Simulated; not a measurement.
# LuTiF3: what a guessed cell relaxes into, part 2 of 3

Where does this trial cell of LuTiF3 go when cell and atoms are let free?

DFT PBE, scalar-relativistic, plane waves, PAW.

### 4 Full relaxation

The end of the coarse run is made exact in the group found at a tolerance of 0.06 Å and reduced to its primitive cell.

Contents of input.yaml:

```yaml
crystal:
  lattice:
    - [4.269295464, 0.0, 0.0]
    - [0.0, 4.269295464, 0.0]
    - [0.0, 0.0, 4.269295464]
  atoms:
    - { symbol: Lu, position: [0.5, 0.5, 0.5], spin: 0.37 }
    - { symbol: Ti, position: [0.0, 0.0, 0.0], spin: 1.47 }
    - { symbol: F, position: [0.0, 0.5, 0.0] }
    - { symbol: F, position: [0.0, 0.0, 0.5] }
    - { symbol: F, position: [0.5, 0.0, 0.0] }
basis:
  ecutwfc: 420
kpoints:
  mp_grid: { grid: [10, 10, 10] }
hamiltonian:
  xc: pbe
scf:
  occupations: { method: gaussian, width: 0.1 }
output:
  forces: true
  stress: true
  eigenvalues: true
  populations: true
magnetization:
  spin_polarized: true
relax:
  adjacent_minimum: "off"
  f_tol: 0.01
  max_steps: 80
  cell: { stress_tol: 0.05 }
```

On the command line:

```bash
$ dft run input.yaml --threads 1 --pin off --max-ram 2560MiB --backend cpu --events-out ev --progress --plain --runs-dir out
```

Standard output:

```text
Warning: RAYON_NUM_THREADS=1 ignored (pool sized by the plan → 1); use --threads N
Lu: projections on atomic orbitals take those of the free atom [Kr 4d10] 4f14 5s2 5p6 5d1 6s2, of charge +0.00 (hamiltonian.pseudopotentials.projection_atoms); the dataset's partial waves leave at most 5.1e-5 of an orbital's norm unspanned inside its sphere
Engine: dft, x86_64-unknown-linux-gnu
Pseudopotentials: kind: paw
Pseudopotential: Lu, paw, valence charge 25, recommended cutoff 420 eV (normal), Lu.paw
Pseudopotential: Ti, paw, valence charge 12, recommended cutoff 420 eV (normal), Ti.paw
Pseudopotential: F, paw, valence charge 7, recommended cutoff 420 eV (normal), F.paw
Functional definition: PBE
  parameter kappa = 0.804
  parameter beta = 0.06672455060314922
  exchange = pbe_x(kappa = kappa, mu = beta*pi^2/3)
  correlation = pbe_c(beta = beta)
Crystal: 5 atoms, lattice volume = 77.816 Å³
Basis set: ecut = 420 eV, 1503 PW (Γ), exchange–correlation on 60×60×60 points (8 copies of the dense FFT grid, shifted against one another)
Bands: 36, of which v1, the nominal top of the filled ones, is band 29 counted from 1 (28 counted from 0)
Symmetry: 48 space group operations
Space group: Pm-3m (ITA 221), of the structure as read, at distance tolerance 4.3e-5 Å
Magnetic group: BNS 221.92 (UNI 1594), of the structure as read, at distance tolerance 4.3e-5 Å
k-points: 56 of 1000
Non-local potential: Lu, projectors of the file, l = 0: 3, l = 1: 2, l = 2: 2, l = 3: 3
Non-local potential: Ti, projectors of the file, l = 0: 3, l = 1: 2, l = 2: 3, l = 3: 1
Non-local potential: F, projectors of the file, l = 0: 2, l = 1: 2, l = 2: 1
PAW form: soft (Blöchl's): semilocal exchange-correlation on the pseudo side does not see the compensation charge
PAW one-centre angular grid: Lu, 590 points (default); XC on 64 Gauss nodes
PAW one-centre angular grid: Ti, 590 points (default); XC on 64 Gauss nodes
PAW one-centre angular grid: F, 110 points (default); XC on 64 Gauss nodes
Initial density: superposition of atomic densities (chi_scale 0.1, normalization cell, long waves kept (reshape's long-wave potential 0.03 eV rms))
Starting moments: Σ|m| = 1.84 μB on 2 of 5 sites
Initial wavefunctions: pseudopotential atomic-orbital guess
Functional: x = pbe(κ = 0.804, μ = 0.2195149727645171), c = pbe(β = 0.06672455060314922)
SCF iter   1: F=—  HF=-19672.634532 eV  |F-HF|=—  |Δ(HF+E_count)|=         —  Δρ=1.62e-1 (↑1.62e-1 ↓1.53e-1)  dr2=8.99e1  dr2_m=8.68e-2  M=1.269 μB ∫|m|=1.644 μB  β_m=0.30  ethr=3.10e-3  ⟨swp⟩=5.2  Hψ=15648  notcnv=0
Mixer restart at iter 1: flushing history
preconditioner: auto → Kerker (q_TF=auto, 2.598 Å⁻¹)  [metal: Δε(μ)=0.002 eV  Ē_g=11.600 eV  σ=0.100 eV  W_gap=0.01  n_scr=26 (ndim 8)  ℏωp=27.3 eV  f_vac=0.000  D(μ)=8.29/eV (n_scr^D=92)]
spin=Collinear: Kerker preconditioning applied to the charge; magnetization (m = ρ↑ − ρ↓) channel mixes plain (no charge-response kernel on spin).
SCF iter   2: F=—  HF=-19662.002984 eV  |F-HF|=—  |Δ(HF+E_count)|=    1.06e1  Δρ=4.65e-2 (↑4.65e-2 ↓4.38e-2)  dr2=1.23e1  dr2_m=4.29e-2  M=1.924 μB ∫|m|=1.965 μB  β_m=0.35  ethr=3.10e-3  ⟨swp⟩=4.7  Hψ=11750  notcnv=0  defer=91
SCF iter   3: F=—  HF=-19659.533568 eV  |F-HF|=—  |Δ(HF+E_count)|=    2.47e0  Δρ=3.04e-2 (↑3.04e-2 ↓2.41e-2)  dr2=3.94e0  dr2_m=5.63e-2  M=2.328 μB ∫|m|=2.343 μB  β_m=0.53  ethr=3.10e-3  ⟨swp⟩=4.2  Hψ=9480  notcnv=0  defer=96
SCF iter   4: F=—  HF=-19658.328705 eV  |F-HF|=—  |Δ(HF+E_count)|=    1.20e0  Δρ=1.67e-2 (↑1.67e-2 ↓7.87e-3)  dr2=3.12e-1  dr2_m=5.05e-2  M=2.775 μB ∫|m|=2.783 μB  β_m=0.63  ethr=3.10e-3  ⟨swp⟩=4.9  Hψ=10555  notcnv=0  defer=101
SCF iter   5: F=—  HF=-19658.698993 eV  |F-HF|=—  |Δ(HF+E_count)|=   3.70e-1  Δρ=9.14e-3 (↑9.14e-3 ↓3.93e-3)  dr2=1.47e-1  dr2_m=1.31e-2  M=2.796 μB ∫|m|=2.807 μB  β_m=0.70  ethr=5.38e-4  ⟨swp⟩=3.9  Hψ=10397  notcnv=0  defer=163
SCF iter   6: F=—  HF=-19658.752236 eV  |F-HF|=—  |Δ(HF+E_count)|=         —  Δρ=2.70e-3 (↑2.60e-3 ↓2.70e-3)  dr2=3.31e-2  dr2_m=5.43e-4  M=2.742 μB ∫|m|=2.757 μB  β_m=0.70  ethr=2.54e-4  ⟨swp⟩=4.0  Hψ=10172  notcnv=0  defer=169
Mixer restart at iter 6: flushing history
SCF iter   7: F=—  HF=-19658.745114 eV  |F-HF|=—  |Δ(HF+E_count)|=   7.12e-3  Δρ=3.78e-3 (↑3.78e-3 ↓1.86e-3)  dr2=1.17e-2  dr2_m=2.76e-3  M=2.693 μB ∫|m|=2.708 μB  β_m=0.60  ethr=5.71e-5  ⟨swp⟩=2.9  Hψ=8728  notcnv=0  defer=175
SCF iter   8: F=—  HF=-19658.747174 eV  |F-HF|=—  |Δ(HF+E_count)|=   2.06e-3  Δρ=1.91e-3 (↑1.91e-3 ↓1.00e-3)  dr2=3.07e-3  dr2_m=8.68e-4  M=2.684 μB ∫|m|=2.699 μB  β_m=0.76  ethr=2.02e-5  ⟨swp⟩=3.0  Hψ=9038  notcnv=0  defer=175
SCF iter   9: F=—  HF=-19658.749565 eV  |F-HF|=—  |Δ(HF+E_count)|=   2.39e-3  Δρ=1.10e-3 (↑1.10e-3 ↓6.10e-4)  dr2=2.86e-3  dr2_m=2.17e-4  M=2.666 μB ∫|m|=2.682 μB  β_m=0.82  ethr=5.30e-6  ⟨swp⟩=2.9  Hψ=9568  notcnv=0  defer=164
SCF iter  10: F=—  HF=-19658.749382 eV  |F-HF|=—  |Δ(HF+E_count)|=   1.84e-4  Δρ=5.34e-4 (↑4.58e-4 ↓5.34e-4)  dr2=4.29e-4  dr2_m=2.07e-5  M=2.656 μB ∫|m|=2.671 μB  β_m=0.79  ethr=4.94e-6  ⟨swp⟩=2.1  Hψ=6872  notcnv=0  defer=165
SCF iter  11: F=—  HF=-19658.749401 eV  |F-HF|=—  |Δ(HF+E_count)|=   1.90e-5  Δρ=3.00e-4 (↑3.00e-4 ↓2.10e-4)  dr2=1.25e-4  dr2_m=2.33e-5  M=2.649 μB ∫|m|=2.665 μB  β_m=0.89  ethr=7.40e-7  ⟨swp⟩=2.0  Hψ=6635  notcnv=0  defer=165
SCF iter  12: F=—  HF=-19658.749500 eV  |F-HF|=—  |Δ(HF+E_count)|=   9.90e-5  Δρ=2.82e-4 (↑2.82e-4 ↓9.96e-5)  dr2=9.75e-5  dr2_m=1.71e-5  M=2.640 μB ∫|m|=2.655 μB  β_m=0.95  ethr=2.16e-7  ⟨swp⟩=2.0  Hψ=6786  notcnv=0  defer=165
SCF iter  13: F=—  HF=-19658.749057 eV  |F-HF|=—  |Δ(HF+E_count)|=   4.42e-4  Δρ=8.61e-5 (↑8.61e-5 ↓7.15e-5)  dr2=5.98e-6  dr2_m=3.11e-6  M=2.628 μB ∫|m|=2.644 μB  β_m=0.97  ethr=1.68e-7  ⟨swp⟩=2.2  Hψ=7197  notcnv=0  defer=164
SCF iter  14: F=—  HF=-19658.749075 eV  |F-HF|=—  |Δ(HF+E_count)|=   1.72e-5  Δρ=5.15e-5 (↑5.15e-5 ↓3.80e-5)  dr2=8.53e-7  dr2_m=1.34e-6  M=2.622 μB ∫|m|=2.638 μB  β_m=0.99  ethr=1.03e-8  ⟨swp⟩=3.2  Hψ=9807  notcnv=0  defer=164
SCF iter  15: F=—  HF=-19658.749081 eV  |F-HF|=—  |Δ(HF+E_count)|=   6.76e-6  Δρ=2.34e-5 (↑2.34e-5 ↓2.08e-5)  dr2=1.98e-7  dr2_m=3.00e-7  M=2.618 μB ∫|m|=2.634 μB  β_m=0.99  ethr=1.47e-9  ⟨swp⟩=3.0  Hψ=9529  notcnv=0  defer=164
SCF iter  16: F=—  HF=-19658.749084 eV  |F-HF|=—  |Δ(HF+E_count)|=   2.55e-6  Δρ=1.08e-5 (↑1.08e-5 ↓9.26e-6)  dr2=1.34e-7  dr2_m=4.58e-8  M=2.614 μB ∫|m|=2.630 μB  β_m=0.88  ethr=3.42e-10  ⟨swp⟩=3.0  Hψ=10348  notcnv=0  defer=164
SCF iter  17: F=—  HF=-19658.749084 eV  |F-HF|=—  |Δ(HF+E_count)|=   2.92e-7  Δρ=3.07e-6 (↑3.07e-6 ↓2.97e-6)  dr2=1.32e-8  dr2_m=3.91e-9  M=2.613 μB ∫|m|=2.629 μB  β_m=0.94  ethr=2.30e-10  ⟨swp⟩=3.0  Hψ=9359  notcnv=0  defer=164
iter 18 did not close the SCF: its close was put off until two iterations running show no level that it waits for move by more than its bar (scf_convergence_deferred on its scf_iter line)
SCF iter  18: F=-19658.749084 eV  HF=-19658.749084 eV  |F-HF|=6.37e-10  |Δ(HF+E_count)|=   3.48e-8  Δρ=6.37e-7 (↑5.69e-7 ↓6.37e-7)  dr2=6.96e-10  dr2_m=1.10e-10  M=2.613 μB ∫|m|=2.628 μB  β_m=0.97  ethr=2.27e-11  ⟨swp⟩=9.5  Hψ=26986  notcnv=0
iter 19 did not close the SCF: its close was put off until two iterations running show no level that it waits for move by more than its bar (scf_convergence_deferred on its scf_iter line)
SCF iter  19: F=-19658.749084 eV  HF=-19658.749084 eV  |F-HF|=1.29e-9  |Δ(HF+E_count)|=   1.67e-9  Δρ=7.67e-7 (↑7.67e-7 ↓3.78e-7)  dr2=1.30e-9  dr2_m=7.83e-11  M=2.612 μB ∫|m|=2.628 μB  β_m=0.97  ethr=1.20e-12  ⟨swp⟩=2.1  Hψ=15035  notcnv=0
SCF iter  20: F=-19658.749084 eV  HF=-19658.749084 eV  |F-HF|=1.27e-10  |Δ(HF+E_count)|=  5.09e-11  Δρ=2.76e-7 (↑2.76e-7 ↓2.51e-7)  dr2=1.71e-10  dr2_m=8.02e-13  M=2.612 μB ∫|m|=2.628 μB  ethr=1.20e-12  ⟨swp⟩=2.0  Hψ=14835  notcnv=0
SCF 1 converged in 20 iterations: F = -19658.749084 eV  dr2 = 1.71e-10
relax step   1: F+E_penalty+E_count = -19658.74908421 eV  Δ(F+E_penalty+E_count) = +0.000e0 eV  max|allowed force component| = 4.482e-28 eV/Å  Δτ_max = 0.0000 Å  P = +0.554 GPa  Ω = 77.816 Å³  (20 SCF iters, dr2 threshold 1.00e-7 eV, accepted)
[... 20 lines left out ...]
relax step   2: F+E_penalty+E_count = -19658.74860552 eV  Δ(F+E_penalty+E_count) = +4.787e-4 eV  max|allowed force component| = 1.536e-29 eV/Å  Δτ_max = 0.0000 Å  P = +0.117 GPa  Ω = 78.280 Å³  energy of the carried Pulay correction = -1.448e-3 eV  (10 SCF iters, dr2 threshold 5.00e-7 eV, accepted)
[... 14 lines left out ...]
relax step   3: F+E_penalty+E_count = -19658.74826254 eV  Δ(F+E_penalty+E_count) = +3.430e-4 eV  max|allowed force component| = 5.234e-30 eV/Å  Δτ_max = 0.0000 Å  P = +0.001 GPa  Ω = 78.406 Å³  energy of the carried Pulay correction = -1.837e-3 eV  (9 SCF iters, dr2 threshold 3.41e-8 eV, accepted)
[... 15 lines left out ...]
relax step   4: F+E_penalty+E_count = -19658.75030766 eV  Δ(F+E_penalty+E_count) = -2.045e-3 eV  max|allowed force component| = 7.662e-30 eV/Å  Δτ_max = 0.0000 Å  P = +0.051 GPa  Ω = 78.406 Å³  stress off target by 5.14e-2 GPa  SCF on the basis re-selected at this cell (its energy is not comparable with the rows above)  (10 SCF iters)
[... 15 lines left out ...]
relax step   5: F+E_penalty+E_count = -19658.75014537 eV  Δ(F+E_penalty+E_count) = +1.623e-4 eV  max|allowed force component| = 5.405e-30 eV/Å  Δτ_max = 0.0000 Å  P = +0.003 GPa  Ω = 78.461 Å³  energy of the carried Pulay correction = -1.717e-4 eV  (9 SCF iters, dr2 threshold 6.59e-9 eV, accepted)
[... 13 lines left out ...]
relax step   6: F+E_penalty+E_count = -19658.75026883 eV  Δ(F+E_penalty+E_count) = -1.235e-4 eV  max|allowed force component| = 1.075e-29 eV/Å  Δτ_max = 0.0000 Å  P = +0.005 GPa  Ω = 78.461 Å³  stress off target by 4.90e-3 GPa  SCF on the basis re-selected at this cell (its energy is not comparable with the rows above)  (8 SCF iters)
basis re-selected at this cell: Δ(F+E_penalty+E_count) = -1.235e-4 eV, ΔP = +0.002 GPa vs the last step (what re-selecting the basis moved, of the pressure what is left beyond the Pulay correction that the steps carried, after the strain that the cell walked since its last selection, with what the two solves' SCF thresholds leave and, on support functions, any second-order correction that the steps lacked; it is no measure of the basis error at this ecutwfc). This SCF's stress stands 4.90e-3 GPa from its target on what of the cell is left free (relax.cell.stress_tol is 5.00e-2 GPa) and its largest allowed force component is 1.07e-29 eV/Å (relax.f_tol is 1.00e-2 eV/Å): within both
SCF converged after 8 iterations
Magnetization: 2.6003 μB (30.3002 up, 27.6998 down)
Absolute magnetization: 2.6212 μB (∫|ρ↑−ρ↓|, with the PAW one-centre terms)
Spin contamination: 0.0055 ħ² per cell (⟨S²⟩ above its minimum at these occupations)
Per-site moments (μB) at R_I (Å): [(0.2718148864193452, 1.2487061985378352), (1.3348449251771894, 0.8829686206957786), (0.04012199653614217, 0.8829686206957786), (0.040121996536142214, 0.8829686206957786), (0.040121996536141555, 0.8829686206957786)]
Free energy (F): -19658.750269 eV
Harris-Foulkes:  -19658.750269 eV  (|F-HF|=0.00e0)
Internal energy: -19658.721096 eV  (E = F + TS)
E sigma→0 (E₀):  -19658.735683 eV
Entropy (-TS):   -0.029173 eV (-5.835 meV/atom)
Fermi energy:    11.517016 eV
--- Per-component energies (eV) ---
  E_band       = -347.478891
  E_kinetic    = 1302.097511
  E_local      = -9475.440913  (includes V_loc(G=0)·N_el)
  E_nonlocal   = 812.370204
  E_hartree    = 3856.723702
  E_xc         = -551.212424
  E_vxc        = -681.927076  (∫ρ·V_xc dr)
  E_paw        = -9025.156674  (= ΣΔE_a)
  E_vpaw       = -18.032255  (= ΣTr[D̂ρ^β])
  E_aug_tail   = 0.006199  (compensation charges beyond the density's cutoff)
  E_ewald      = -6578.108701
  E_smearing   = -0.029173  (= −TS)
  E_closure    = 0.000000  (closes the sum)
  Σ components = -19658.750269   (vs F -19658.750269, Δ=0.00e0)
--- Forces (eV/Å), atoms counted from 1 ---
  atom   1  Lu    -0.00000000     0.00000000     0.00000000
  atom   2  Ti     0.00000000    -0.00000000     0.00000000
  atom   3  F     -0.00000000    -0.00000000    -0.00000000
  atom   4  F      0.00000000     0.00000000     0.00000000
  atom   5  F      0.00000000    -0.00000000    -0.00000000
  max |Σ_I F_I| component: 1.09e-29 eV/Å
--- Stress (GPa, compression-positive) ---
        0.004903      -0.000000      -0.000000
       -0.000000       0.004903       0.000000
       -0.000000       0.000000       0.004903
  P = ⅓ Tr σ = 0.0049 GPa (0.049 kbar)
--- Band table (eV; the first three rows and the last of 112) ---
  k-point 0 ↑: bands = ["-47.4502", "-46.6439", "-22.9939", "-22.9939", "-22.9939", "-18.0716", "-18.0716", "-18.0716", "-14.7319", "-14.4206", "-14.4206", "3.1853", "3.1853", "3.1853", "3.8264", "3.8264", "3.8264", "3.9229", "3.9539", "3.9539", "3.9539", "4.4382", "4.4382", "4.4382", "4.5117", "4.5117", "4.5117", "8.2525", "10.6049", "10.6049", "10.6049", "10.9438", "10.9438", "12.8324", "12.8324", "13.2178"]
[... 3 lines left out ...]
--- Relaxed structure (4 steps of the walk, 4 accepted, 2 SCFs on fresh bases) ---
  F+E_penalty+E_count = -19658.75026883 eV   max|allowed force component| = 1.075e-29 eV/Å   (the final SCF, on the basis selected at the relaxed cell)
  cell:  # Å, volume = 78.4610 Å³
    - [4.281059979131047, -9.790143883968448e-34, 4.81482486096809e-35]
    - [-9.790143883968448e-34, 4.281059979131047, 0.0]
    - [8.024708101613481e-35, -1.6049416203226965e-35, 4.281059979131047]
  atoms:
    - { symbol: Lu, position: [0.5, 0.5, 0.5] }
    - { symbol: Ti, position: [7.518531494755317e-35, -2.2555594484110824e-35, -7.51853149470281e-36] }
    - { symbol: F, position: [-1.9548181886165247e-34, 0.5, 7.333824240152809e-47] }
    - { symbol: F, position: [-1.4285209839845963e-34, 7.518531494451852e-36, 0.5] }
    - { symbol: F, position: [0.5, 9.022237793700615e-35, 7.518531494766574e-36] }
--- Löwdin populations: 5 sites ---
  site symbol       q [e]    m [muB]
     0     Lu     24.3380     0.5365
     1     Ti     11.0066     1.9469
     2      F      7.5065     0.0314
     3      F      7.5065     0.0314
     4      F      7.5065     0.0314
  spilling = 0.002344 (of n_electrons = 58.000000)
```

Run time: 2.2 min. Hardware: 1 thread of Intel Xeon Platinum 8488C (Sapphire Rapids), shared host; peak memory 0.61 GiB.

Relaxation path:

| step | energy from step 1 (eV/cell) | largest force component (eV/Å) | pressure (GPa) | volume (Å³) |
| --- | --- | --- | --- | --- |
| 1 | 0.0000 | 0.0000 | 0.55 | 77.82 |
| 2 | 0.0005 | 0.0000 | 0.12 | 78.28 |
| 3 | 0.0008 | 0.0000 | 0.00 | 78.41 |
| 4 | -0.0012 | 0.0000 | 0.05 | 78.41 |
| 5 | -0.0011 | 0.0000 | 0.00 | 78.46 |
| 6 | -0.0012 | 0.0000 | 0.00 | 78.46 |

Step 1 is the start. Steps 4, 6 each repeat the geometry before them on a plane-wave basis chosen anew, so the energy can jump there without any move.

|  | before | after | change |
| --- | --- | --- | --- |
| a (Å) | 4.269 | 4.281 | +0.3 % |
| b (Å) | 4.269 | 4.281 | +0.3 % |
| c (Å) | 4.269 | 4.281 | +0.3 % |
| volume (Å³/atom) | 15.56 | 15.69 | +0.8 % |
| shortest distance (Å) | 2.135 | 2.141 | +0.3 % |
| space group (0.01 Å) | Pm-3m | Pm-3m | same |

The run keeps the 48 symmetry operations of the start, so it could not have lowered the symmetry.

Site by site:

```tsv
atom	moment in the atom's sphere (μB)	Löwdin electrons
Lu1	0.27	24.34
Ti2	1.33	11.01
F3	0.04	7.51
F4	0.04	7.51
F5	0.04	7.51
```

(Part 2 of 3 ends here.)
